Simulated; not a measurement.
# Zn3CdSe4: the cost of one run

Program: an electronic-structure code. Level of theory: DFT PBE, scalar-relativistic, plane waves, PAW. These are calculated values, not measurements.

3 further runs of the same task are left out: 2 that didn't finish, 1 set aside as unsound or not needed.

### Step 1. The system as given

It takes space group P-43m (No. 215, cubic). Conventional cell: a = 5.849 Å, b = 5.849 Å, c = 5.849 Å, α = 90.00°, β = 90.00°, γ = 90.00°. Zn (site symmetry -42m) is surrounded by 4 Se at 2.50 Å. Cd (site symmetry -43m) has 4 Se at 2.65 Å as nearest neighbours. Se (site symmetry 3m) has 3 Zn at 2.50 Å and 1 Cd at 2.65 Å as nearest neighbours.

As a file:

```cif
data_structure
_symmetry_space_group_name_H-M 'P-43m'
_symmetry_Int_Tables_number 215
_cell_length_a 5.8487
_cell_length_b 5.8487
_cell_length_c 5.8487
_cell_angle_alpha 90.000
_cell_angle_beta 90.000
_cell_angle_gamma 90.000
_cell_volume 200.07
loop_
_atom_site_label
_atom_site_type_symbol
_atom_site_symmetry_multiplicity
_atom_site_Wyckoff_symbol
_atom_site_fract_x
_atom_site_fract_y
_atom_site_fract_z
_atom_site_occupancy
Zn1 Zn 3 c 0.00000 0.50000 0.50000 1
Cd1 Cd 1 a 0.00000 0.00000 0.00000 1
Se1 Se 4 e 0.73887 0.73887 0.26113 1
```

It goes back to an entry of the Materials Project, which need not be the stable form.

It is the result of an earlier relaxation at this level (volume 25.01 Å³/atom; gap on the mesh: 0.92 eV).

### Step 2. Zero of energy

Reference values: F = -40093.3093 eV; pressure 0.00 GPa; largest force 0.000 eV/Å; gap on the mesh 0.92 eV. It was computed beforehand with the settings of the runs below.

### Step 3. The scan: freezing in a mode

Mode 4 of the phonon run on this cell, counted from the lowest, is frozen in: each atom moves by x times its row below, so x is the largest displacement.

```
atom      ux      uy      uz
 Zn1  -0.597  -0.067  -0.067
 Zn2  -0.067  -0.067  -0.597
 Zn3  -0.067  -0.597  -0.067
 Cd4   0.577   0.577   0.577
 Se5  -0.054  -0.054  -0.477
 Se6  -0.054  -0.477  -0.054
 Se7  -0.477  -0.054  -0.054
 Se8   0.368   0.368   0.368
```

### Step 4. Point x = -0.120 Å

input.yaml reads:

```yaml
crystal:
  lattice:
    - [5.8487265174, 0.0, 0.0]
    - [0.0, 5.8487265174, 0.0]
    - [0.0, 0.0, 5.8487265174]
  atoms:
    - { symbol: Zn, position: [0.0122422605, 0.5013843751, 0.5013843751] }
    - { symbol: Zn, position: [0.5013843751, 0.5013843751, 0.0122422605] }
    - { symbol: Zn, position: [0.5013843751, 0.0122422605, 0.5013843751] }
    - { symbol: Cd, position: [-0.0118456611, -0.0118456611, -0.0118456611] }
    - { symbol: Se, position: [0.7399821391, 0.7399821391, 0.2709033931] }
    - { symbol: Se, position: [0.7399821391, 0.2709033931, 0.7399821391] }
    - { symbol: Se, position: [0.2709033931, 0.7399821391, 0.7399821391] }
    - { symbol: Se, position: [0.253566846, 0.253566846, 0.253566846] }
basis:
  ecutwfc: 420
kpoints:
  mp_grid: { grid: [6, 6, 6] }
hamiltonian:
  xc: pbe
scf:
  occupations: { method: gaussian, width: 0.05 }
output:
  forces: true
  stress: true
  eigenvalues: true
```

The run is started by

```bash
> dft run input.yaml --threads 2 --pin off --max-ram 5120MiB --backend cpu --events-out ev --progress --plain --runs-dir out
```

What time and memory should one allow on 2 threads of AMD EPYC 9R45 (Zen 5), shared host?

About 6.4 s, with a peak of 0.7 GiB.
